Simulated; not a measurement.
# P2W (001): surface energy and levels, part 2 of 4

The task, for P2W: relax the bulk, then compute energy, relaxation and work function or band edges of the (001) face.

DFT PBEsol, scalar-relativistic, plane waves, PAW. Earlier steps stand in the parts before.

### Step 3. Relaxing cell and atoms

The input, input.yaml:

```yaml
crystal:
  lattice:
    - [4.2499995511, -1.5839998327, 0.0]
    - [4.2499995511, 1.5839998327, 0.0]
    - [-3.6613396132, 0.0, 6.5065893128]
  atoms:
    - { symbol: P, position: [0.138, 0.138, 0.0241] }
    - { symbol: P, position: [0.862, 0.862, 0.9759] }
    - { symbol: P, position: [0.5988, 0.5988, 0.3968] }
    - { symbol: P, position: [0.4012, 0.4012, 0.6032] }
    - { symbol: W, position: [0.8418, 0.8418, 0.2935] }
    - { symbol: W, position: [0.1582, 0.1582, 0.7065] }
basis:
  ecutwfc: 420
kpoints:
  mp_grid: { grid: [12, 12, 6] }
hamiltonian:
  xc: pbesol
scf:
  occupations: { method: gaussian, width: 0.1 }
output:
  forces: true
  stress: true
  eigenvalues: true
relax:
  adjacent_minimum: "off"
  f_tol: 0.005
  max_steps: 80
  cell: { stress_tol: 0.05 }
```

Run with:

```console
dft run input.yaml --threads 2 --pin off --max-ram 5632MiB --backend cpu --events-out ev --progress --plain --runs-dir out
```

The log of the run:

```text
Warning: RAYON_NUM_THREADS=2 ignored (pool sized by the plan → 2); use --threads N
Engine: dft, aarch64-unknown-linux-gnu
Pseudopotentials: kind: paw
Pseudopotential: P, paw, valence charge 5, recommended cutoff 420 eV (normal), P.paw
Pseudopotential: W, paw, valence charge 14, recommended cutoff 420 eV (normal), W.paw
Functional definition: PBEsol
  exchange = pbesol_x
  correlation = pbesol_c
Crystal: 6 atoms, lattice volume = 87.605 Å³
Basis set: ecut = 420 eV, 1737 PW (Γ), exchange–correlation on 64×64×100 points (8 copies of the dense FFT grid, shifted against one another)
Bands: 30, of which v1, the nominal top of the filled ones, is band 24 counted from 1 (23 counted from 0)
Symmetry: 4 space group operations
Space group: C2/m (ITA 12), of the structure as read, at distance tolerance 4.4e-5 Å
k-points: 242 of 864
Non-local potential: P, projectors of the file, l = 0: 2, l = 1: 2, l = 2: 2
Non-local potential: W, projectors of the file, l = 0: 3, l = 1: 2, l = 2: 2, l = 3: 1
PAW form: soft (Blöchl's): semilocal exchange-correlation on the pseudo side does not see the compensation charge
PAW frozen core: P, regenerated for the run's functional, and the local potential with it (the file was generated under x = pbe(κ = 0.804, μ = 0.2195149727645171), c = pbe(β = 0.06672455060314922))
PAW frozen core: W, regenerated for the run's functional, and the local potential with it (the file was generated under x = pbe(κ = 0.804, μ = 0.2195149727645171), c = pbe(β = 0.06672455060314922))
PAW one-centre angular grid: P, 110 points (default); XC on 64 Gauss nodes
PAW one-centre angular grid: W, 590 points (default); XC on 64 Gauss nodes
Initial density: superposition of atomic densities (neutral atoms: chi_scale 0, normalization atom), corrected by the library's trained network
Initial wavefunctions: pseudopotential atomic-orbital guess
Functional: x = pbesol(κ = 0.804, μ = 0.12345679012345678), c = pbesol(β = 0.046)
SCF iter   1: F=—  HF=-23476.194724 eV  |F-HF|=—  |Δ(HF+E_count)|=         —  Δρ=1.02e-2  dr2=1.23e-1  ethr=1.77e-3  ⟨swp⟩=5.9  Hψ=35026  notcnv=0
preconditioner: auto → Kerker (q_TF=auto, 2.468 Å⁻¹)  [metal: Δε(μ)=0.009 eV  Ē_g=7.972 eV  σ=0.100 eV  W_gap=0.05  n_scr=20 (ndim 8)  ℏωp=22.4 eV  f_vac=0.000  D(μ)=1.29/eV (n_scr^D=4)]
SCF iter   2: F=—  HF=-23476.173372 eV  |F-HF|=—  |Δ(HF+E_count)|=   2.14e-2  Δρ=4.09e-3  dr2=9.21e-3  ethr=2.55e-4  ⟨swp⟩=1.4  Hψ=9646  notcnv=0
SCF iter   3: F=—  HF=-23476.172566 eV  |F-HF|=—  |Δ(HF+E_count)|=   8.06e-4  Δρ=1.62e-3  dr2=1.38e-3  ethr=1.92e-5  ⟨swp⟩=2.7  Hψ=10525  notcnv=0
SCF iter   4: F=—  HF=-23476.172453 eV  |F-HF|=—  |Δ(HF+E_count)|=   1.12e-4  Δρ=1.74e-4  dr2=3.44e-5  ethr=2.87e-6  ⟨swp⟩=2.9  Hψ=12825  notcnv=0
SCF iter   5: F=—  HF=-23476.172451 eV  |F-HF|=—  |Δ(HF+E_count)|=   2.59e-6  Δρ=4.46e-5  dr2=3.24e-6  ethr=7.18e-8  ⟨swp⟩=2.7  Hψ=11144  notcnv=0
SCF iter   6: F=—  HF=-23476.172450 eV  |F-HF|=—  |Δ(HF+E_count)|=   2.96e-7  Δρ=7.92e-6  dr2=1.15e-7  ethr=6.76e-9  ⟨swp⟩=2.1  Hψ=9380  notcnv=0
SCF iter   7: F=-23476.172450 eV  HF=-23476.172450 eV  |F-HF|=1.88e-9  |Δ(HF+E_count)|=   9.80e-9  Δρ=1.96e-6  dr2=4.51e-9  ethr=2.08e-10  ⟨swp⟩=9.2  Hψ=31563  notcnv=0
SCF 1 converged in 7 iterations: F = -23476.172450 eV  dr2 = 4.51e-9
relax step   1: F+E_penalty+E_count = -23476.17245042 eV  Δ(F+E_penalty+E_count) = +0.000e0 eV  max|allowed force component| = 1.375e-1 eV/Å  Δτ_max = 0.0000 Å  P = -2.467 GPa  Ω = 87.605 Å³  (7 SCF iters, dr2 threshold 1.00e-7 eV, accepted)
Crystal: 6 atoms, lattice volume = 86.081 Å³
Basis set: ecut = 420 eV, 1703 PW (Γ), exchange–correlation on 64×64×100 points (8 copies of the dense FFT grid, shifted against one another)
Initial density: handed on by an earlier stage of this run
Initial wavefunctions: those handed on with the density
iter 1 solved again at ethr=1.84e-5 eV; its pass at ethr=3.10e-3 eV (dr2=8.81e-3 eV) is discarded
SCF iter   1: F=—  HF=-23476.183842 eV  |F-HF|=—  |Δ(HF+E_count)|=         —  Δρ=2.08e-3  dr2=9.11e-3  ethr=1.84e-5  ⟨swp⟩=1.0  Hψ=36879  notcnv=0
preconditioner: auto → Kerker (q_TF=auto, 2.475 Å⁻¹)  [metal: Δε(μ)=0.016 eV  Ē_g=8.116 eV  σ=0.100 eV  W_gap=0.09  n_scr=20 (ndim 8)  ℏωp=22.6 eV  f_vac=0.000  D(μ)=1.42/eV (n_scr^D=6)]
SCF iter   2: F=—  HF=-23476.182589 eV  |F-HF|=—  |Δ(HF+E_count)|=   1.25e-3  Δρ=1.02e-3  dr2=1.91e-3  ethr=1.84e-5  ⟨swp⟩=1.4  Hψ=7547  notcnv=0
SCF iter   3: F=—  HF=-23476.182207 eV  |F-HF|=—  |Δ(HF+E_count)|=   3.82e-4  Δρ=3.55e-4  dr2=3.06e-4  ethr=3.98e-6  ⟨swp⟩=1.2  Hψ=7477  notcnv=0
SCF iter   4: F=—  HF=-23476.182146 eV  |F-HF|=—  |Δ(HF+E_count)|=   6.09e-5  Δρ=1.05e-4  dr2=1.21e-5  ethr=6.38e-7  ⟨swp⟩=2.0  Hψ=9607  notcnv=0
SCF iter   5: F=—  HF=-23476.182144 eV  |F-HF|=—  |Δ(HF+E_count)|=   1.93e-6  Δρ=2.60e-5  dr2=1.07e-6  ethr=2.53e-8  ⟨swp⟩=2.0  Hψ=10636  notcnv=0
SCF iter   6: F=-23476.182144 eV  HF=-23476.182144 eV  |F-HF|=5.27e-9  |Δ(HF+E_count)|=   1.34e-7  Δρ=4.38e-6  dr2=2.10e-8  ethr=1.25e-9  ⟨swp⟩=6.1  Hψ=29925  notcnv=0
SCF 2 converged in 6 iterations: F = -23476.182144 eV  dr2 = 2.10e-8
relax step   2: F+E_penalty+E_count = -23476.18214384 eV  Δ(F+E_penalty+E_count) = -9.693e-3 eV  max|allowed force component| = 8.958e-2 eV/Å  Δτ_max = 0.0160 Å  P = +0.981 GPa  Ω = 86.081 Å³  energy of the carried Pulay correction = +4.624e-4 eV  (6 SCF iters, dr2 threshold 6.00e-7 eV, accepted)
Crystal: 6 atoms, lattice volume = 86.516 Å³
Basis set: ecut = 420 eV, 1715 PW (Γ), exchange–correlation on 64×64×100 points (8 copies of the dense FFT grid, shifted against one another)
iter 1 solved again at ethr=2.42e-6 eV; its pass at ethr=3.10e-3 eV (dr2=1.16e-3 eV) is discarded
SCF iter   1: F=—  HF=-23476.185139 eV  |F-HF|=—  |Δ(HF+E_count)|=         —  Δρ=8.05e-4  dr2=1.20e-3  ethr=2.42e-6  ⟨swp⟩=2.2  Hψ=37273  notcnv=0
preconditioner: auto → Kerker (q_TF=auto, 2.473 Å⁻¹)  [metal: Δε(μ)=0.015 eV  Ē_g=8.098 eV  σ=0.100 eV  W_gap=0.08  n_scr=20 (ndim 8)  ℏωp=22.6 eV  f_vac=0.000  D(μ)=1.45/eV (n_scr^D=6)]
SCF iter   2: F=—  HF=-23476.184959 eV  |F-HF|=—  |Δ(HF+E_count)|=   1.80e-4  Δρ=4.12e-4  dr2=2.69e-4  ethr=2.42e-6  ⟨swp⟩=1.3  Hψ=7486  notcnv=0
SCF iter   3: F=—  HF=-23476.184892 eV  |F-HF|=—  |Δ(HF+E_count)|=   6.70e-5  Δρ=1.24e-4  dr2=4.17e-5  ethr=5.61e-7  ⟨swp⟩=2.3  Hψ=10694  notcnv=0
SCF iter   4: F=—  HF=-23476.184884 eV  |F-HF|=—  |Δ(HF+E_count)|=   8.31e-6  Δρ=4.08e-5  dr2=1.93e-6  ethr=8.68e-8  ⟨swp⟩=2.0  Hψ=9473  notcnv=0
SCF iter   5: F=-23476.184883 eV  HF=-23476.184883 eV  |F-HF|=2.81e-8  |Δ(HF+E_count)|=   3.42e-7  Δρ=8.45e-6  dr2=8.10e-8  ethr=1.25e-9  ⟨swp⟩=6.8  Hψ=31295  notcnv=0
SCF 3 converged in 5 iterations: F = -23476.184883 eV  dr2 = 8.10e-8
relax step   3: F+E_penalty+E_count = -23476.18488347 eV  Δ(F+E_penalty+E_count) = -2.740e-3 eV  max|allowed force component| = 4.658e-2 eV/Å  Δτ_max = 0.0070 Å  P = +0.133 GPa  Ω = 86.516 Å³  energy of the carried Pulay correction = +3.296e-4 eV  (5 SCF iters, dr2 threshold 6.00e-7 eV, accepted)
Crystal: 6 atoms, lattice volume = 86.537 Å³
iter 1 solved again at ethr=7.50e-8 eV; its pass at ethr=3.10e-3 eV (dr2=3.60e-5 eV) is discarded
SCF iter   1: F=—  HF=-23476.185240 eV  |F-HF|=—  |Δ(HF+E_count)|=         —  Δρ=2.17e-4  dr2=4.47e-5  ethr=7.50e-8  ⟨swp⟩=3.1  Hψ=38489  notcnv=0
preconditioner: auto → Kerker (q_TF=auto, 2.473 Å⁻¹)  [metal: Δε(μ)=0.016 eV  Ē_g=8.092 eV  σ=0.100 eV  W_gap=0.09  n_scr=20 (ndim 8)  ℏωp=22.6 eV  f_vac=0.000  D(μ)=1.45/eV (n_scr^D=6)]
SCF iter   2: F=—  HF=-23476.185230 eV  |F-HF|=—  |Δ(HF+E_count)|=   9.91e-6  Δρ=1.22e-4  dr2=1.48e-5  ethr=7.50e-8  ⟨swp⟩=1.0  Hψ=7261  notcnv=0
SCF iter   3: F=-23476.185226 eV  HF=-23476.185226 eV  |F-HF|=8.49e-8  |Δ(HF+E_count)|=   4.69e-6  Δρ=1.36e-5  dr2=1.80e-7  ethr=1.25e-9  ⟨swp⟩=4.9  Hψ=35147  notcnv=0
SCF 4 converged in 3 iterations: F = -23476.185226 eV  dr2 = 1.80e-7
relax step   4: F+E_penalty+E_count = -23476.18522570 eV  Δ(F+E_penalty+E_count) = -3.422e-4 eV  max|allowed force component| = 2.185e-2 eV/Å  Δτ_max = 0.0015 Å  P = -0.017 GPa  Ω = 86.537 Å³  energy of the carried Pulay correction = +3.230e-4 eV  (3 SCF iters, dr2 threshold 6.00e-7 eV, accepted)
Crystal: 6 atoms, lattice volume = 86.525 Å³
iter 1 solved again at ethr=1.07e-7 eV; its pass at ethr=3.10e-3 eV (dr2=5.12e-5 eV) is discarded
SCF iter   1: F=—  HF=-23476.185291 eV  |F-HF|=—  |Δ(HF+E_count)|=         —  Δρ=2.15e-4  dr2=5.43e-5  ethr=1.07e-7  ⟨swp⟩=2.1  Hψ=35798  notcnv=0
preconditioner: auto → Kerker (q_TF=auto, 2.473 Å⁻¹)  [metal: Δε(μ)=0.015 eV  Ē_g=8.093 eV  σ=0.100 eV  W_gap=0.09  n_scr=20 (ndim 8)  ℏωp=22.6 eV  f_vac=0.000  D(μ)=1.44/eV (n_scr^D=6)]
SCF iter   2: F=—  HF=-23476.185282 eV  |F-HF|=—  |Δ(HF+E_count)|=   8.87e-6  Δρ=1.23e-4  dr2=1.84e-5  ethr=1.07e-7  ⟨swp⟩=1.0  Hψ=7270  notcnv=0
SCF iter   3: F=—  HF=-23476.185273 eV  |F-HF|=—  |Δ(HF+E_count)|=   8.50e-6  Δρ=1.60e-5  dr2=3.83e-7  ethr=3.83e-8  ⟨swp⟩=2.0  Hψ=10434  notcnv=0
SCF iter   4: F=—  HF=-23476.185273 eV  |F-HF|=—  |Δ(HF+E_count)|=   9.87e-8  Δρ=5.98e-6  dr2=3.38e-8  ethr=7.98e-10  ⟨swp⟩=2.0  Hψ=10748  notcnv=0
SCF iter   5: F=-23476.185273 eV  HF=-23476.185273 eV  |F-HF|=3.93e-9  |Δ(HF+E_count)|=   3.09e-9  Δρ=1.91e-6  dr2=5.38e-9  ethr=6.22e-11  ⟨swp⟩=4.3  Hψ=24018  notcnv=0
SCF 5 converged in 5 iterations: F = -23476.185273 eV  dr2 = 5.38e-9
relax step   5: F+E_penalty+E_count = -23476.18527307 eV  Δ(F+E_penalty+E_count) = -4.738e-5 eV  max|allowed force component| = 1.469e-2 eV/Å  Δτ_max = 0.0018 Å  P = -0.007 GPa  Ω = 86.525 Å³  energy of the carried Pulay correction = +3.268e-4 eV  (5 SCF iters, dr2 threshold 2.99e-8 eV, accepted)
Crystal: 6 atoms, lattice volume = 86.519 Å³
iter 1 solved again at ethr=3.74e-8 eV; its pass at ethr=3.10e-3 eV (dr2=1.79e-5 eV) is discarded
SCF iter   1: F=—  HF=-23476.185294 eV  |F-HF|=—  |Δ(HF+E_count)|=         —  Δρ=1.07e-4  dr2=1.81e-5  ethr=3.74e-8  ⟨swp⟩=2.0  Hψ=32063  notcnv=0
preconditioner: auto → Kerker (q_TF=auto, 2.473 Å⁻¹)  [metal: Δε(μ)=0.017 eV  Ē_g=8.094 eV  σ=0.100 eV  W_gap=0.10  n_scr=20 (ndim 8)  ℏωp=22.6 eV  f_vac=0.000  D(μ)=1.44/eV (n_scr^D=6)]
SCF iter   2: F=—  HF=-23476.185291 eV  |F-HF|=—  |Δ(HF+E_count)|=   3.30e-6  Δρ=6.12e-5  dr2=5.98e-6  ethr=3.74e-8  ⟨swp⟩=1.0  Hψ=7260  notcnv=0
SCF iter   3: F=—  HF=-23476.185289 eV  |F-HF|=—  |Δ(HF+E_count)|=   1.93e-6  Δρ=7.72e-6  dr2=8.69e-8  ethr=1.25e-8  ⟨swp⟩=2.0  Hψ=9605  notcnv=0
SCF iter   4: F=-23476.185289 eV  HF=-23476.185289 eV  |F-HF|=4.37e-9  |Δ(HF+E_count)|=   9.32e-9  Δρ=3.41e-6  dr2=9.71e-9  ethr=2.81e-11  ⟨swp⟩=5.1  Hψ=29144  notcnv=0
SCF 6 converged in 4 iterations: F = -23476.185289 eV  dr2 = 9.71e-9
relax step   6: F+E_penalty+E_count = -23476.18528879 eV  Δ(F+E_penalty+E_count) = -1.572e-5 eV  max|allowed force component| = 5.658e-3 eV/Å  Δτ_max = 0.0010 Å  P = +0.005 GPa  Ω = 86.519 Å³  energy of the carried Pulay correction = +3.286e-4 eV  (4 SCF iters, dr2 threshold 1.35e-8 eV, accepted)
Crystal: 6 atoms, lattice volume = 86.521 Å³
iter 1 solved again at ethr=3.03e-9 eV; its pass at ethr=3.10e-3 eV (dr2=1.46e-6 eV) is discarded
SCF iter   1: F=—  HF=-23476.185291 eV  |F-HF|=—  |Δ(HF+E_count)|=         —  Δρ=3.17e-5  dr2=1.57e-6  ethr=3.03e-9  ⟨swp⟩=2.0  Hψ=35947  notcnv=0
preconditioner: auto → Kerker (q_TF=auto, 2.473 Å⁻¹)  [metal: Δε(μ)=0.017 eV  Ē_g=8.094 eV  σ=0.100 eV  W_gap=0.09  n_scr=20 (ndim 8)  ℏωp=22.6 eV  f_vac=0.000  D(μ)=1.44/eV (n_scr^D=6)]
SCF iter   2: F=—  HF=-23476.185290 eV  |F-HF|=—  |Δ(HF+E_count)|=   8.93e-7  Δρ=1.70e-5  dr2=4.07e-7  ethr=3.03e-9  ⟨swp⟩=1.1  Hψ=7279  notcnv=0
SCF iter   3: F=—  HF=-23476.185290 eV  |F-HF|=—  |Δ(HF+E_count)|=   1.08e-7  Δρ=3.55e-6  dr2=2.87e-8  ethr=8.49e-10  ⟨swp⟩=2.4  Hψ=9939  notcnv=0
SCF iter   4: F=-23476.185290 eV  HF=-23476.185290 eV  |F-HF|=1.03e-9  |Δ(HF+E_count)|=   5.88e-9  Δρ=9.74e-7  dr2=1.48e-9  ethr=4.17e-12  ⟨swp⟩=4.0  Hψ=30280  notcnv=0
SCF 7 converged in 4 iterations: F = -23476.185290 eV  dr2 = 1.48e-9
relax step   7: F+E_penalty+E_count = -23476.18529018 eV  Δ(F+E_penalty+E_count) = -1.391e-6 eV  max|allowed force component| = 7.180e-4 eV/Å  Δτ_max = 0.0002 Å  P = -0.002 GPa  Ω = 86.521 Å³  energy of the carried Pulay correction = +3.279e-4 eV  (4 SCF iters, dr2 threshold 2.00e-9 eV, accepted)
Initial wavefunctions: pseudopotential atomic-orbital guess (no wavefunctions were taken with the density)
iter 1 solved again at ethr=6.35e-8 eV; its pass at ethr=3.10e-3 eV (dr2=3.05e-5 eV) is discarded
SCF iter   1: F=—  HF=-23476.184981 eV  |F-HF|=—  |Δ(HF+E_count)|=         —  Δρ=2.22e-5  dr2=5.82e-8  ethr=6.35e-8  ⟨swp⟩=3.4  Hψ=54749  notcnv=0
SCF iter   2: F=—  HF=-23476.184979 eV  |F-HF|=—  |Δ(HF+E_count)|=   1.23e-6  Δρ=1.15e-5  dr2=1.50e-8  ethr=1.21e-10  ⟨swp⟩=2.4  Hψ=13278  notcnv=0
SCF iter   3: F=—  HF=-23476.184979 eV  |F-HF|=—  |Δ(HF+E_count)|=   1.08e-8  Δρ=7.96e-7  dr2=4.91e-10  ethr=3.13e-11  ⟨swp⟩=3.0  Hψ=13081  notcnv=0
SCF iter   4: F=-23476.184979 eV  HF=-23476.184979 eV  |F-HF|=2.18e-11  |Δ(HF+E_count)|=  3.64e-11  Δρ=1.85e-7  dr2=2.46e-11  ethr=1.00e-12  ⟨swp⟩=6.8  Hψ=32447  notcnv=0
SCF 8 converged in 4 iterations: F = -23476.184979 eV  dr2 = 2.46e-11
relax step   8: F+E_penalty+E_count = -23476.18497942 eV  Δ(F+E_penalty+E_count) = +3.108e-4 eV  max|allowed force component| = 7.285e-4 eV/Å  Δτ_max = 0.0000 Å  P = -0.005 GPa  Ω = 86.521 Å³  stress off target by 1.20e-2 GPa  SCF on the basis re-selected at this cell (its energy is not comparable with the rows above)  (4 SCF iters)
basis re-selected at this cell: Δ(F+E_penalty+E_count) = +3.108e-4 eV, ΔP = -0.004 GPa vs the last step (what re-selecting the basis moved, of the pressure what is left beyond the Pulay correction that the steps carried, after the strain that the cell walked since its last selection, with what the two solves' SCF thresholds leave and, on support functions, any second-order correction that the steps lacked; it is no measure of the basis error at this ecutwfc). This SCF's stress stands 1.20e-2 GPa from its target on what of the cell is left free (relax.cell.stress_tol is 5.00e-2 GPa) and its largest allowed force component is 7.28e-4 eV/Å (relax.f_tol is 5.00e-3 eV/Å): within both
SCF converged after 4 iterations
Free energy (F): -23476.184979 eV
Harris-Foulkes:  -23476.184979 eV  (|F-HF|=2.18e-11)
Internal energy: -23476.177772 eV  (E = F + TS)
E sigma→0 (E₀):  -23476.181376 eV
Entropy (-TS):   -0.007208 eV (-1.201 meV/atom)
Fermi energy:    15.870774 eV
--- Per-component energies (eV) ---
  E_band       = -186.666945
  E_kinetic    = 1199.531037
  E_local      = -2130.375376  (includes V_loc(G=0)·N_el)
  E_nonlocal   = 140.340520
  E_hartree    = 810.311754
  E_xc         = -782.442040
  E_vxc        = -730.610671  (∫ρ·V_xc dr)
  E_paw        = -19089.339954  (= ΣΔE_a)
  E_vpaw       = -286.175865  (= ΣTr[D̂ρ^β])
  E_aug_tail   = -0.000109  (compensation charges beyond the density's cutoff)
  E_ewald      = -3624.831573
  E_core_change = 0.627969  (= ΣΔE_core)
  E_smearing   = -0.007208  (= −TS)
  E_closure    = 0.000000  (closes the sum)
  Σ components = -23476.184979   (vs F -23476.184979, Δ=0.00e0)
--- Forces (eV/Å), atoms counted from 1 ---
  atom   1  P     -0.00015415    -0.00000000    -0.00029413
  atom   2  P      0.00015415     0.00000000     0.00029413
  atom   3  P     -0.00050761    -0.00000000     0.00017412
  atom   4  P      0.00050761     0.00000000    -0.00017412
  atom   5  W     -0.00020921    -0.00000000    -0.00072850
  atom   6  W      0.00020921     0.00000000     0.00072850
  max |Σ_I F_I| component: 1.08e-19 eV/Å
--- Stress (GPa, compression-positive) ---
       -0.007492       0.000000       0.006421
        0.000000      -0.005400       0.000000
        0.006421       0.000000      -0.002826
  P = ⅓ Tr σ = -0.0052 GPa (-0.052 kbar)
--- Band table (eV; the first three rows and the last of 242) ---
  k-point 0: bands = ["-58.2226", "-58.2087", "-22.7498", "-22.5114", "-22.4958", "-22.4803", "-22.4693", "-22.4605", "0.3062", "2.6381", "4.9434", "7.3273", "8.0014", "9.1270", "9.3131", "12.0615", "12.2463", "12.2688", "12.5968", "12.8466", "13.5568", "13.6798", "14.0099", "15.5578", "16.3263", "16.9947", "17.6606", "18.8196", "19.6290", "19.9567"]
  k-point 1: bands = ["-58.2225", "-58.2087", "-22.7467", "-22.5139", "-22.4961", "-22.4800", "-22.4690", "-22.4616", "0.4043", "2.3634", "5.1467", "7.3044", "8.0700", "9.2095", "9.4470", "11.6217", "12.0608", "12.4121", "12.4555", "12.9898", "13.5744", "13.7510", "13.8757", "15.7125", "16.5754", "16.6910", "17.8044", "19.0318", "19.4451", "19.9614"]
  k-point 2: bands = ["-58.2225", "-58.2088", "-22.7404", "-22.5193", "-22.4968", "-22.4790", "-22.4683", "-22.4638", "0.6829", "1.8101", "5.4522", "7.2599", "8.3571", "9.3228", "9.7222", "10.8933", "11.9280", "12.3423", "12.4140", "12.9274", "13.1921", "13.9561", "14.2001", "15.4138", "16.8577", "17.1462", "18.0204", "18.7354", "18.9119", "19.7350"]
  k-point 241: bands = ["-58.2225", "-58.2087", "-22.7490", "-22.5253", "-22.4969", "-22.4819", "-22.4693", "-22.4637", "2.2322", "2.5509", "3.6513", "4.4769", "8.0840", "8.6383", "12.1617", "12.2944", "12.5132", "12.5971", "12.6692", "13.4435", "13.9133", "13.9511", "14.9101", "15.4191", "16.5093", "17.0278", "17.1144", "18.1292", "18.4364", "18.5368"]
--- Relaxed structure (7 steps of the walk, 7 accepted, 1 SCFs on fresh bases) ---
  F+E_penalty+E_count = -23476.18497942 eV   max|allowed force component| = 7.285e-4 eV/Å   (the final SCF, on the basis selected at the relaxed cell)
  cell:  # Å, volume = 86.5212 Å³
    - [4.228225992629065, -1.5736012289876413, 0.0016151752552262802]
    - [4.228225992629065, 1.5736012289876413, 0.0016151752552262797]
    - [-3.640109099380167, -8.445126442692407e-19, 6.500497086381792]
  atoms:
    - { symbol: P, position: [0.1385640613814784, 0.1385640613814784, 0.024606633753101775] }
    - { symbol: P, position: [0.8614359386185217, 0.8614359386185217, 0.9753933662468983] }
    - { symbol: P, position: [0.6012281616104463, 0.6012281616104463, 0.3994160921516871] }
    - { symbol: P, position: [0.398771838389554, 0.398771838389554, 0.600583907848313] }
    - { symbol: W, position: [0.8424010920765873, 0.8424010920765873, 0.29381110022023027] }
    - { symbol: W, position: [0.15759890792341288, 0.15759890792341288, 0.7061888997797697] }
```

Wall time 2.2 min (2 threads of Arm Neoverse V1, shared host); peak memory 0.74 GiB.

Step by step:

```csv
step,E - E(step 1) (eV/cell),largest force component (eV/Å),pressure (GPa),volume (Å³)
1,0.0000,0.1375,-2.47,87.60
2,-0.0097,0.0896,0.98,86.08
3,-0.0124,0.0466,0.13,86.52
4,-0.0128,0.0219,-0.02,86.54
5,-0.0128,0.0147,-0.01,86.52
6,-0.0128,0.0057,0.00,86.52
7,-0.0128,0.0007,0.00,86.52
8,-0.0125,0.0007,-0.01,86.52
```

Step 1 is the start. Step 8 repeats the geometry before it on a plane-wave basis chosen anew for that cell, so its energy need not be comparable with the rows above.

Lengths and angles in the start's conventional setting:

|  | before | after | change |
| --- | --- | --- | --- |
| a (Å) | 8.500 | 8.456 | -0.5 % |
| b (Å) | 3.168 | 3.147 | -0.7 % |
| c (Å) | 7.466 | 7.450 | -0.2 % |
| β (°) | 119.37 | 119.23 | -0.1 % |
| volume (Å³/atom) | 14.60 | 14.42 | -1.2 % |
| shortest distance (Å) | 2.192 | 2.188 | -0.2 % |
| space group (0.01 Å) | C2/m | C2/m | same |

The run keeps the 4 symmetry operations of the start, so it could not have lowered the symmetry.

### Step 4. The bulk in the cell of the plane

The input, input.yaml:

```yaml
crystal:
  lattice:
    - [3.147202458, 0.0, 0.0]
    - [-1.573601229, 4.2282263011, 0.0]
    - [1.573601229, -0.5906006462, 6.5018871276]
  atoms:
    - { symbol: P, position: [0.8614359386, 0.747478511, 0.0246066338] }
    - { symbol: P, position: [0.1385640614, 0.252521489, 0.9753933662] }
    - { symbol: P, position: [0.3987718384, 0.1969597689, 0.3994160922] }
    - { symbol: P, position: [0.6012281616, 0.8030402311, 0.6005839078] }
    - { symbol: W, position: [0.1575989079, 0.6090089161, 0.2938111002] }
    - { symbol: W, position: [0.8424010921, 0.3909910839, 0.7061888998] }
basis:
  ecutwfc: 420
kpoints:
  mp_grid: { grid: [12, 8, 6] }
hamiltonian:
  xc: pbesol
scf:
  occupations: { method: gaussian, width: 0.1 }
output:
  forces: true
  stress: true
  eigenvalues: true
```

Run with:

```console
dft run input.yaml --threads 2 --pin off --max-ram 5632MiB --backend cpu --events-out ev --progress --plain --runs-dir out
```

The log of the run (excerpt; [...] marks lines left out):

```text
[...]
SCF converged after 7 iterations
Free energy (F): -23476.185632 eV
[...]
E sigma→0 (E₀):  -23476.182447 eV
Entropy (-TS):   -0.006372 eV (-1.062 meV/atom)
Fermi energy:    15.865359 eV
[...]
--- Forces (eV/Å), atoms counted from 1 ---
  atom   1  P      0.00680843     0.00358671    -0.00887610
  atom   2  P     -0.00680843    -0.00358671     0.00887610
  atom   3  P      0.00155303     0.00096006    -0.00635032
  atom   4  P     -0.00155303    -0.00096006     0.00635032
  atom   5  W     -0.01086837    -0.01010402    -0.01460784
  atom   6  W      0.01086837     0.01010402     0.01460784
[...]
--- Stress (GPa, compression-positive) ---
       -0.074223      -0.003478      -0.004062
       -0.003478      -0.048568       0.042512
       -0.004062       0.042512       0.096451
  P = ⅓ Tr σ = -0.0088 GPa (-0.088 kbar)
--- Band table (eV; the first three rows and the last of 292) ---
[...]
```

Wall time 21 s (2 threads of Arm Neoverse V1, shared host); peak memory 0.75 GiB.

(Part 2 of 4 ends here.)
